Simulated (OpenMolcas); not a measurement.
# Mn⁴⁺ among point charges: CASSCF and CASPT2 levels and susceptibility, part 2 of 2

Aim: the splitting of the states of Mn⁴⁺ in the field of 6 point charges, its lowest levels with spin-orbit coupling and its magnetic susceptibility.

OpenMolcas 26.06; ANO-RCC-VDZP, DKH2, active space 3 electrons in 5 orbitals (3d), orbitals: per spin and parity. Surroundings: 6 point charges of -2.2 e arranged as a tetragonal octahedron (D4h), 1.67 Å from the ion, with the axial distance 1.837 Å. Earlier steps stand in the parts before.

## (7) The methods side by side

A. CASSCF
B. SS-CASPT2, IPEA 0.25, imaginary shift 0.1 (closed shells correlated: 3s 3p)

```
method  ground state  first state of that spin (cm-1)  first gap with spin-orbit (cm-1)  χT at 300 K
     A           4B1                          4E 4996                               7.1         1.61
     B           4B1                          4E 5049                               8.2         1.62
```

## (8) Summary of results

The summary covers parts 1 to 2.

| quantity | value |
| --- | --- |
| method | SS-CASPT2, IPEA 0.25, imaginary shift 0.1 (closed shells correlated: 3s 3p) |
| spin-free ground state | 4B1, 1-fold in its orbital part |
| first state of the same spin within the active space | 4E at 5050 cm⁻¹ |
| lowest level | 2-fold E3/2, g = 1.83, 3.56, 3.56 |
| next level | 8.2 cm⁻¹ |
| χT at 300 K | 1.62 cm³ K/mol |
| effective moment at 300 K | 3.60 μB |

Cost by method:

```
                                              method  time of its own steps  time with the reference
                                           A. CASSCF                    8 s                      8 s
B. SS-CASPT2, IPEA 0.25, imaginary shift 0.1, +3s 3p                  2.5 s                     11 s
```

Times are of one thread on a shared host.

In words: The spin-free ground state (4B1) comes to 100 % from free-ion F terms and keeps the highest spin of the shell. χT at 300 K is 1.62, against 1.88 cm³ K/mol for the spin alone, so spin-orbit coupling lowers it. The field of point charges can differ much from that of real complexes. Point charges carry no covalency, so the field is a model and not that of real ligands.

Cost: of two timed runs behind this, the shorter needed 2.5 s of wall time and the longer 8 s, on one thread (processor not recorded). Launch command: `OMP_NUM_THREADS=1 MOLCAS_MEM=1689 MOLCAS_PROJECT=a pymolcas a.inp > a.log`.
